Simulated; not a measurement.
# Al2Te3: one candidate structure, part 2 of 3

Aim: relax Al2Te3 from this start, structure listed in a database for this formula (P2_1/c, No. 14), and see where it ends.

DFT PBE, scalar-relativistic, plane waves, PAW.

## (3) Relaxing cell and atoms

Changes to input.yaml since step 2:

```diff
@@ -53,4 +53,3 @@
 scf:
-  occupations: { method: gaussian, width: 0.1 }
-  lower_state_search: "off"
+  occupations: { method: gaussian, width: 0.02 }
 output:
@@ -59 +58,10 @@
   eigenvalues: true
+  write_density: true
+  write_potential: true
+  elf: true
+  volumetric_format: npy
+relax:
+  adjacent_minimum: "off"
+  f_tol: 0.01
+  max_steps: 80
+  cell: { stress_tol: 0.05 }
```

Command:

```bash
dft run input.yaml --threads 8 --pin off --max-ram 20480MiB --backend cpu --events-out ev --progress --plain --runs-dir out
```

Output:

```text
Warning: RAYON_NUM_THREADS=8 ignored (pool sized by the plan → 8); use --threads N
Engine: dft, x86_64-unknown-linux-gnu
Pseudopotentials: kind: paw
Pseudopotential: Al, paw, valence charge 3, recommended cutoff 420 eV (normal), Al.paw
Pseudopotential: Te, paw, valence charge 16, recommended cutoff 420 eV (normal), Te.paw
Functional definition: PBE
  parameter kappa = 0.804
  parameter beta = 0.06672455060314922
  exchange = pbe_x(kappa = kappa, mu = beta*pi^2/3)
  correlation = pbe_c(beta = beta)
Crystal: 40 atoms, lattice volume = 1396.194 Å³
Basis set: ecut = 420 eV, 27225 PW (Γ), exchange–correlation on 100×180×200 points (8 copies of the dense FFT grid, shifted against one another)
Bands: 260, of which v1, the nominal top of the filled ones, is band 216 counted from 1 (215 counted from 0)
Symmetry: 4 space group operations
Space group: P21/c (ITA 14), of the structure as read, at distance tolerance 1.1e-4 Å
k-points: 12 of 16
Non-local potential: Al, projectors of the file, l = 0: 2, l = 1: 2, l = 2: 1
Non-local potential: Te, projectors of the file, l = 0: 2, l = 1: 2, l = 2: 2, l = 3: 2
PAW form: soft (Blöchl's): semilocal exchange-correlation on the pseudo side does not see the compensation charge
PAW one-centre angular grid: Al, 110 points (default); XC on 64 Gauss nodes
PAW one-centre angular grid: Te, 590 points (default); XC on 64 Gauss nodes
Initial density: superposition of atomic densities (neutral atoms: chi_scale 0, normalization atom), corrected by the library's trained network
Initial wavefunctions: pseudopotential atomic-orbital guess
Functional: x = pbe(κ = 0.804, μ = 0.2195149727645171), c = pbe(β = 0.06672455060314922)
SCF iter   1: F=—  HF=-176137.160571 eV  |F-HF|=—  |Δ(HF+E_count)|=         —  Δρ=1.22e-3  dr2=4.24e-2  ethr=1.77e-3  ⟨swp⟩=7.0  Hψ=12744  notcnv=0  defer=108
preconditioner: auto → Resta (q_TF=auto, 2.244 Å⁻¹)  ε∞=4.0  [insulator: Δε(μ)=1.853 eV  Ē_g=8.002 eV  σ=0.020 eV  W_gap=1.00  n_scr=270 (ndim 8)  ℏωp=13.8 eV  f_vac=0.070  D(μ)=0.00/eV (n_scr^D=0)  ε∞_Penn≈4.0]
SCF iter   2: F=—  HF=-176137.155657 eV  |F-HF|=—  |Δ(HF+E_count)|=   4.91e-3  Δρ=6.78e-4  dr2=1.05e-2  ethr=9.82e-6  ⟨swp⟩=3.0  Hψ=6403  notcnv=0  defer=434
SCF iter   3: F=—  HF=-176137.157649 eV  |F-HF|=—  |Δ(HF+E_count)|=   1.99e-3  Δρ=2.86e-4  dr2=1.77e-3  ethr=2.43e-6  ⟨swp⟩=2.0  Hψ=3646  notcnv=0  defer=434
SCF iter   4: F=—  HF=-176137.158387 eV  |F-HF|=—  |Δ(HF+E_count)|=   7.38e-4  Δρ=9.22e-5  dr2=1.98e-4  ethr=4.10e-7  ⟨swp⟩=2.0  Hψ=3573  notcnv=0  defer=434
SCF iter   5: F=—  HF=-176137.158514 eV  |F-HF|=—  |Δ(HF+E_count)|=   1.27e-4  Δρ=2.43e-5  dr2=1.66e-5  ethr=4.59e-8  ⟨swp⟩=3.0  Hψ=4798  notcnv=0  defer=434
SCF iter   6: F=—  HF=-176137.157927 eV  |F-HF|=—  |Δ(HF+E_count)|=   5.87e-4  Δρ=9.53e-6  dr2=3.00e-6  ethr=3.85e-9  ⟨swp⟩=2.0  Hψ=4318  notcnv=0  defer=434
SCF iter   7: F=—  HF=-176137.157929 eV  |F-HF|=—  |Δ(HF+E_count)|=   1.68e-6  Δρ=3.08e-6  dr2=3.06e-7  ethr=6.96e-10  ⟨swp⟩=2.0  Hψ=3741  notcnv=0  defer=434
SCF iter   8: F=-176137.157929 eV  HF=-176137.157929 eV  |F-HF|=6.78e-9  |Δ(HF+E_count)|=   2.49e-7  Δρ=1.15e-6  dr2=3.92e-8  ethr=2.31e-11  ⟨swp⟩=18.5  Hψ=25540  notcnv=0
SCF 1 converged in 8 iterations: F = -176137.157929 eV  dr2 = 3.92e-8
relax step   1: F+E_penalty+E_count = -176137.15792940 eV  Δ(F+E_penalty+E_count) = +0.000e0 eV  max|allowed force component| = 1.729e-1 eV/Å  Δτ_max = 0.0000 Å  P = +0.905 GPa  Ω = 1396.194 Å³  (8 SCF iters, dr2 threshold 1.00e-7 eV, accepted)
[... from here on, the SCF cycles and remarks between the steps are left out ...]
relax step   2: F+E_penalty+E_count = -176137.21210511 eV  Δ(F+E_penalty+E_count) = -5.418e-2 eV  max|allowed force component| = 1.788e-1 eV/Å  Δτ_max = 0.0462 Å  P = -0.624 GPa  Ω = 1467.015 Å³  energy of the carried Pulay correction = -1.050e-2 eV  (6 SCF iters, dr2 threshold 2.80e-6 eV, accepted)
relax step   3: F+E_penalty+E_count = -176137.27823151 eV  Δ(F+E_penalty+E_count) = -6.613e-2 eV  max|allowed force component| = 1.711e-2 eV/Å  Δτ_max = 0.0422 Å  P = -0.041 GPa  Ω = 1466.667 Å³  energy of the carried Pulay correction = -1.045e-2 eV  (6 SCF iters, dr2 threshold 2.00e-6 eV, accepted)
relax step   4: F+E_penalty+E_count = -176137.28544378 eV  Δ(F+E_penalty+E_count) = -7.212e-3 eV  max|allowed force component| = 3.496e-2 eV/Å  Δτ_max = 0.0397 Å  P = +0.031 GPa  Ω = 1481.061 Å³  energy of the carried Pulay correction = -1.252e-2 eV  (7 SCF iters, dr2 threshold 3.20e-8 eV, accepted)
relax step   5: F+E_penalty+E_count = -176137.28804574 eV  Δ(F+E_penalty+E_count) = -2.602e-3 eV  max|allowed force component| = 1.526e-2 eV/Å  Δτ_max = 0.0325 Å  P = -0.010 GPa  Ω = 1493.519 Å³  energy of the carried Pulay correction = -1.430e-2 eV  (7 SCF iters, dr2 threshold 7.64e-8 eV, accepted)
relax step   6: F+E_penalty+E_count = -176137.28850501 eV  Δ(F+E_penalty+E_count) = -4.593e-4 eV  max|allowed force component| = 3.857e-3 eV/Å  Δτ_max = 0.0059 Å  P = -0.002 GPa  Ω = 1492.782 Å³  energy of the carried Pulay correction = -1.420e-2 eV  (6 SCF iters, dr2 threshold 1.45e-8 eV, accepted)
relax step   7: F+E_penalty+E_count = -176137.30625481 eV  Δ(F+E_penalty+E_count) = -1.775e-2 eV  max|allowed force component| = 3.554e-3 eV/Å  Δτ_max = 0.0000 Å  P = +0.007 GPa  Ω = 1492.782 Å³  stress off target by 9.91e-3 GPa  SCF on the basis re-selected at this cell (its energy is not comparable with the rows above)  (7 SCF iters)
basis re-selected at this cell: Δ(F+E_penalty+E_count) = -1.775e-2 eV, ΔP = +0.008 GPa vs the last step (what re-selecting the basis moved, of the pressure what is left beyond the Pulay correction that the steps carried, after the strain that the cell walked since its last selection, with what the two solves' SCF thresholds leave and, on support functions, any second-order correction that the steps lacked; it is no measure of the basis error at this ecutwfc). The dense FFT grid was sized anew with the basis: this SCF ran on 50×90×108 points, the steps before it on 50×90×100, so part of this shift can come from that change (see relax.cell in the input reference). This SCF's stress stands 9.91e-3 GPa from its target on what of the cell is left free (relax.cell.stress_tol is 5.00e-2 GPa) and its largest allowed force component is 3.55e-3 eV/Å (relax.f_tol is 1.00e-2 eV/Å): within both
SCF converged after 7 iterations
Free energy (F): -176137.306255 eV
Harris-Foulkes:  -176137.306255 eV  (|F-HF|=2.04e-10)
Internal energy: -176137.306255 eV  (E = F + TS)
E sigma→0 (E₀):  -176137.306255 eV
Fermi energy:    5.252728 eV
--- Per-component energies (eV) ---
  E_band       = -7649.994541
  E_kinetic    = 4674.042093
  E_local      = -41101.221072  (includes V_loc(G=0)·N_el)
  E_nonlocal   = -7275.883043
  E_hartree    = 24091.286375
  E_xc         = -3601.407028
  E_vxc        = -2938.627508  (∫ρ·V_xc dr)
  E_paw        = -119380.434936  (= ΣΔE_a)
  E_vpaw       = -9190.873805  (= ΣTr[D̂ρ^β])
  E_aug_tail   = -0.004521  (compensation charges beyond the density's cutoff)
  E_ewald      = -33543.684123
  E_smearing   = -0.000000  (= −TS)
  E_closure    = -0.000000  (closes the sum)
  Σ components = -176137.306255   (vs F -176137.306255, Δ=0.00e0)
--- Forces (eV/Å), atoms counted from 1 ---
  atom   1  Al    -0.00034831    -0.00070631    -0.00075982
  atom   2  Al     0.00034831    -0.00070631     0.00075982
  atom   3  Al     0.00034831     0.00070631     0.00075982
  atom   4  Al    -0.00034831     0.00070631    -0.00075982
  atom   5  Al    -0.00157107     0.00009311    -0.00355352
  atom   6  Al     0.00157107     0.00009311     0.00355352
  atom   7  Al     0.00157107    -0.00009311     0.00355352
  atom   8  Al    -0.00157107    -0.00009311    -0.00355352
  atom   9  Al     0.00080229     0.00130540    -0.00256757
  atom  10  Al    -0.00080229     0.00130540     0.00256757
  atom  11  Al    -0.00080229    -0.00130540     0.00256757
  atom  12  Al     0.00080229    -0.00130540    -0.00256757
  atom  13  Al     0.00236691     0.00077398     0.00272290
  atom  14  Al    -0.00236691     0.00077398    -0.00272290
  atom  15  Al    -0.00236691    -0.00077398    -0.00272290
  atom  16  Al     0.00236691    -0.00077398     0.00272290
  atom  17  Te    -0.00039553     0.00028443     0.00088142
  atom  18  Te     0.00039553     0.00028443    -0.00088142
  atom  19  Te     0.00039553    -0.00028443    -0.00088142
  atom  20  Te    -0.00039553    -0.00028443     0.00088142
  atom  21  Te    -0.00034884     0.00050450     0.00044984
  atom  22  Te     0.00034884     0.00050450    -0.00044984
  atom  23  Te     0.00034884    -0.00050450    -0.00044984
  atom  24  Te    -0.00034884    -0.00050450     0.00044984
  atom  25  Te    -0.00084676    -0.00046091     0.00078587
  atom  26  Te     0.00084676    -0.00046091    -0.00078587
  atom  27  Te     0.00084676     0.00046091    -0.00078587
  atom  28  Te    -0.00084676     0.00046091     0.00078587
  atom  29  Te    -0.00038601     0.00044591     0.00189109
  atom  30  Te     0.00038601     0.00044591    -0.00189109
  atom  31  Te     0.00038601    -0.00044591    -0.00189109
  atom  32  Te    -0.00038601    -0.00044591     0.00189109
  atom  33  Te    -0.00034415     0.00084246     0.00079245
  atom  34  Te     0.00034415     0.00084246    -0.00079245
  atom  35  Te     0.00034415    -0.00084246    -0.00079245
  atom  36  Te    -0.00034415    -0.00084246     0.00079245
  atom  37  Te     0.00075320     0.00041371    -0.00094317
  atom  38  Te    -0.00075320     0.00041371     0.00094317
  atom  39  Te    -0.00075320    -0.00041371     0.00094317
  atom  40  Te     0.00075320    -0.00041371    -0.00094317
  max |Σ_I F_I| component: 7.59e-19 eV/Å
--- Stress (GPa, compression-positive) ---
        0.005317       0.000000       0.001047
        0.000000       0.005438       0.000000
        0.001049       0.000000       0.009666
  P = ⅓ Tr σ = 0.0068 GPa (0.068 kbar)
--- Band table (eV; the first three rows and the last of 12) ---
  k-point 0: bands = ["-32.0300", "-32.0300", "-32.0300", "-32.0300", "-32.0280", "-32.0280", "-32.0280", "-32.0280", "-32.0182", "-32.0182", "-32.0182", "-32.0182", "-32.0162", "-32.0162", "-32.0162", "-32.0162", "-31.9741", "-31.9741", "-31.9739", "-31.9739", "-31.9732", "-31.9732", "-31.9732", "-31.9732", "-31.9614", "-31.9614", "-31.9614", "-31.9614", "-31.9607", "-31.9607", "-31.9607", "-31.9607", "-31.9532", "-31.9532", "-31.9532", "-31.9532", "-31.9402", "-31.9402", "-31.9402", "-31.9402", "-31.9001", "-31.9001", "-31.9001", "-31.9001", "-31.8918", "-31.8918", "-31.8918", "-31.8918", "-31.8917", "-31.8917", "-31.8917", "-31.8917", "-31.8833", "-31.8833", "-31.8833", "-31.8833", "-31.8775", "-31.8775", "-31.8775", "-31.8775", "-31.8690", "-31.8690", "-31.8690", "-31.8690", "-31.8530", "-31.8530", "-31.8529", "-31.8529", "-31.8496", "-31.8496", "-31.8496", "-31.8496", "-31.8443", "-31.8443", "-31.8442", "-31.8442", "-31.8408", "-31.8408", "-31.8408", "-31.8408", "-31.3128", "-31.3128", "-31.3128", "-31.3128", "-31.3073", "-31.3073", "-31.3073", "-31.3073", "-31.2998", "-31.2998", "-31.2998", "-31.2998", "-31.2943", "-31.2943", "-31.2943", "-31.2943", "-31.1986", "-31.1986", "-31.1986", "-31.1986", "-31.1935", "-31.1935", "-31.1935", "-31.1935", "-31.1805", "-31.1805", "-31.1805", "-31.1805", "-31.1761", "-31.1761", "-31.1761", "-31.1761", "-31.1617", "-31.1617", "-31.1617", "-31.1617", "-31.1571", "-31.1571", "-31.1571", "-31.1571", "-7.3649", "-7.3085", "-7.0263", "-7.0017", "-6.9541", "-6.9249", "-6.4500", "-6.4281", "-6.3597", "-6.3543", "-6.3349", "-6.3295", "-6.2604", "-6.2397", "-6.2279", "-6.2235", "-5.9812", "-5.9472", "-5.7805", "-5.7716", "-5.6825", "-5.6728", "-5.6134", "-5.6048", "-1.2161", "-1.1870", "-0.9871", "-0.9110", "-0.8564", "-0.8242", "-0.7287", "-0.6984", "-0.3734", "-0.3581", "-0.3387", "-0.3046", "-0.2733", "0.0026", "0.2443", "0.3158", "0.6015", "0.6141", "0.6648", "0.7222", "1.0330", "1.1651", "1.2140", "1.2631", "1.3014", "1.3400", "1.6116", "1.6296", "1.6743", "1.6789", "1.7651", "1.8534", "1.8963", "2.0135", "2.0968", "2.1145", "2.1160", "2.1422", "2.1674", "2.2719", "2.4136", "2.4536", "2.4640", "2.5860", "2.6858", "2.6879", "2.6976", "2.7483", "2.7699", "2.7767", "2.7948", "2.8281", "2.8654", "2.9270", "2.9369", "2.9667", "3.0583", "3.0693", "3.1292", "3.1432", "3.1594", "3.4204", "3.4227", "3.5087", "3.7718", "3.8384", "3.8690", "3.9020", "4.2597", "4.2826", "4.2843", "4.3101", "6.2617", "6.3321", "6.3946", "6.4012", "6.4135", "6.6328", "6.6527", "6.6791", "6.7496", "6.8265", "6.9363", "7.1102", "7.1975", "7.2113", "7.4048", "7.4534", "7.5236", "7.5511", "7.8296", "7.8390", "7.8504", "7.9055", "7.9699", "8.0042", "8.0203", "8.0373", "8.0863", "8.2259", "8.2515", "8.2853", "8.2893", "8.3001", "8.3443", "8.3519", "8.3530", "8.3949", "8.4748", "8.4827", "8.5133", "8.6493", "8.6680", "8.8353", "8.8633", "8.9874"]
[... 3 lines left out ...]
--- Relaxed structure (6 steps of the walk, 6 accepted, 1 SCFs on fresh bases) ---
  F+E_penalty+E_count = -176137.30625481 eV   max|allowed force component| = 3.554e-3 eV/Å   (the final SCF, on the basis selected at the relaxed cell)
  cell:  # Å, volume = 1492.7821 Å³
    - [7.278814037029803, -1.624302113050974e-18, 0.007315206391073514]
    - [-2.92197802942942e-18, 13.146844673816373, -1.617637207495957e-16]
    - [-0.04469875208176617, -1.8328429257694326e-16, 15.599583821152388]
  atoms:
    - { symbol: Al, position: [0.5806219978246021, 0.7501293903759574, 0.304178526890381] }
    - { symbol: Al, position: [0.4193780021753978, 0.2501293903759575, 0.19582147310961898] }
    - { symbol: Al, position: [0.41937800217539783, 0.24987060962404245, 0.6958214731096192] }
    - { symbol: Al, position: [0.5806219978246021, 0.7498706096240426, 0.8041785268903809] }
    - { symbol: Al, position: [0.06956583599476038, 0.9063295211222864, 0.3140373530297705] }
    - { symbol: Al, position: [0.9304341640052396, 0.4063295211222864, 0.18596264697022952] }
    - { symbol: Al, position: [0.9304341640052394, 0.09367047887771363, 0.6859626469702297] }
    - { symbol: Al, position: [0.06956583599476038, 0.5936704788777136, 0.8140373530297705] }
    - { symbol: Al, position: [0.07947652372691313, 0.5900603565876876, 0.3028318015986139] }
    - { symbol: Al, position: [0.9205234762730868, 0.0900603565876877, 0.19716819840138614] }
    - { symbol: Al, position: [0.9205234762730868, 0.40993964341231237, 0.697168198401386] }
    - { symbol: Al, position: [0.07947652372691313, 0.9099396434123125, 0.8028318015986139] }
    - { symbol: Al, position: [0.43067829411234393, 0.9330497842580404, 0.18753484274754895] }
    - { symbol: Al, position: [0.569321705887656, 0.4330497842580405, 0.3124651572524511] }
    - { symbol: Al, position: [0.5693217058876558, 0.06695021574195953, 0.8124651572524512] }
    - { symbol: Al, position: [0.43067829411234393, 0.5669502157419596, 0.6875348427475488] }
    - { symbol: Te, position: [0.9103905216169059, 0.7435666289163045, 0.3847624350374324] }
    - { symbol: Te, position: [0.08960947838309394, 0.24356662891630454, 0.11523756496256765] }
    - { symbol: Te, position: [0.08960947838309391, 0.2564333710836955, 0.6152375649625678] }
    - { symbol: Te, position: [0.9103905216169058, 0.7564333710836956, 0.8847624350374322] }
    - { symbol: Te, position: [0.5823166078345966, 0.7642905103039159, 0.13982149323024506] }
    - { symbol: Te, position: [0.4176833921654033, 0.26429051030391604, 0.3601785067697548] }
    - { symbol: Te, position: [0.4176833921654033, 0.23570948969608405, 0.8601785067697547] }
    - { symbol: Te, position: [0.5823166078345966, 0.7357094896960842, 0.6398214932302452] }
    - { symbol: Te, position: [0.0757410845842231, 0.916812254626654, 0.14173172345126783] }
    - { symbol: Te, position: [0.9242589154157769, 0.4168122546266541, 0.3582682765487322] }
    - { symbol: Te, position: [0.9242589154157768, 0.08318774537334593, 0.858268276548732] }
    - { symbol: Te, position: [0.07574108458422309, 0.5831877453733461, 0.641731723451268] }
    - { symbol: Te, position: [0.08240804843043369, 0.5751406115043414, 0.13849036601218906] }
    - { symbol: Te, position: [0.9175919515695665, 0.07514061150434134, 0.3615096339878109] }
    - { symbol: Te, position: [0.9175919515695664, 0.4248593884956587, 0.8615096339878108] }
    - { symbol: Te, position: [0.08240804843043367, 0.9248593884956585, 0.638490366012189] }
    - { symbol: Te, position: [0.4094215348531663, 0.5954351329529982, 0.38372954511257445] }
    - { symbol: Te, position: [0.5905784651468334, 0.09543513295299823, 0.11627045488742549] }
    - { symbol: Te, position: [0.5905784651468337, 0.40456486704700184, 0.6162704548874256] }
    - { symbol: Te, position: [0.40942153485316635, 0.9045648670470018, 0.8837295451125745] }
    - { symbol: Te, position: [0.4244935193829288, 0.922979130513159, 0.3597749646628977] }
    - { symbol: Te, position: [0.5755064806170709, 0.42297913051315894, 0.14022503533710226] }
    - { symbol: Te, position: [0.5755064806170709, 0.07702086948684105, 0.6402250353371021] }
    - { symbol: Te, position: [0.4244935193829288, 0.5770208694868411, 0.8597749646628977] }
```

Wall time 2.3 min (8 threads of AMD EPYC 9R45 (Zen 5), shared host); peak memory 14 GiB.

The steps of the relaxation:

| step | energy from step 1 (eV/cell) | largest force component (eV/Å) | pressure (GPa) | volume (Å³) |
| --- | --- | --- | --- | --- |
| 1 | 0.0000 | 0.1729 | 0.91 | 1396.19 |
| 2 | -0.0542 | 0.1788 | -0.62 | 1467.02 |
| 3 | -0.1203 | 0.0171 | -0.04 | 1466.67 |
| 4 | -0.1275 | 0.0350 | 0.03 | 1481.06 |
| 5 | -0.1301 | 0.0153 | -0.01 | 1493.52 |
| 6 | -0.1306 | 0.0039 | 0.00 | 1492.78 |
| 7 | -0.1483 | 0.0036 | 0.01 | 1492.78 |

Step 1 is the start. Step 7 repeats the geometry before it on a plane-wave basis chosen anew for that cell, so its energy need not be comparable with the rows above.

|  | before | after | change |
| --- | --- | --- | --- |
| a (Å) | 7.248 | 7.279 | +0.4 % |
| b (Å) | 13.038 | 13.147 | +0.8 % |
| c (Å) | 14.774 | 15.600 | +5.6 % |
| β (°) | 90.23 | 90.11 | -0.1 % |
| volume (Å³/atom) | 34.90 | 37.32 | +6.9 % |
| shortest distance (Å) | 2.554 | 2.571 | +0.7 % |
| space group (0.01 Å) | P2_1/c | P2_1/c | same |

The run keeps the 4 symmetry operations of the start, so it could not have lowered the symmetry.

Density in a lattice plane of the grid's cell (edges 13.15 and 15.60 Å, at 0.070 of the third edge), which holds Al and Te.

Ten even steps from '0' (0.01 e/Å³) to '9' (12.37 e/Å³):
```
00000000000000000000
00000000000000000000
00000000000000000000
00000000000000000000
00000000000000000000
00000000000000000000
00000310000590000077
00001920000110000011
00000000000000000000
00000000000000000000
00000000000000000000
00000000000000000000
00000000000000000000
00000000000000000000
00000000000000000000
00000000000000000000
00001300000770000095
00002910000110000011
00000000000000000000
00000000000000000000
```
Columns run along the first of these edges and rows up along the second, over one cell in 20 and 20 even steps from the bottom left corner. Atoms in the plane (fractional): Al at (0.91, 0.31), Al at (0.59, 0.81), Al at (0.59, 0.30), Al at (0.91, 0.80), Te at (0.24, 0.12), Te at (0.26, 0.62), Te at (0.92, 0.14), Te at (0.58, 0.64), Te at (0.58, 0.14), Te at (0.92, 0.64).

ELF in the same plane.

Ten even steps from ' ' (0.01) to '@' (0.86):
```
..++**::      --##++..    ..**%%**..    
**##%%##..  ..%%@@%%**==::++##**##==..::
%%****##::  ::%%####@@**  %%%%**%%%%::**
##**##++      **##****....--**++**++::..
----==::    ..::==--::##@@##..  ..##@@##
##**--**##**####--++##++**%%==  --%%**++
**%%==%%++::==%%==####..  **##  ++**    
**++..##++  --##::--##++==%%##  ++%%====
++    ++%%##%%##    ++%%@@##..  ..##%%%%
        --##==                ..        
..++##--      ::**++..    ..**%%**..    
**%%@@%%..  ..##%%##**::..==##**##++::==
@@####%%::  ::##****%%**::%%%%**%%%%  **
****##**      ++##**##..::++**++**--....
::--==::..    ::==----##@@##..  ..##@@##
##++--####**##**--**##++**%%--  ==%%**++
####==%%==::++%%==%%**    **++  ##**  ..
##--::##--  ++##..++**====%%++  ##%%==++
++    ##%%##%%++    ++%%%%##..  ..##@@%%
        ==##--                ..        
```
Columns run along the first of these edges and rows up along the second, over one cell in 20 and 20 even steps from the bottom left corner. Atoms in the plane (fractional): Al at (0.91, 0.31), Al at (0.59, 0.81), Al at (0.59, 0.30), Al at (0.91, 0.80), Te at (0.24, 0.12), Te at (0.26, 0.62), Te at (0.92, 0.14), Te at (0.58, 0.64), Te at (0.58, 0.14), Te at (0.92, 0.64).

Both are smooth fields of the valence electrons: close to the nuclei they are not physical.

Maxima of ELF outside the ion cores: 0.90 on the Al–Te line, 1.0 Å from Al; 0.85 beside Te, off the lines to its neighbours, 1.4 Å from Te.

(Continued in part 3 of 3.)
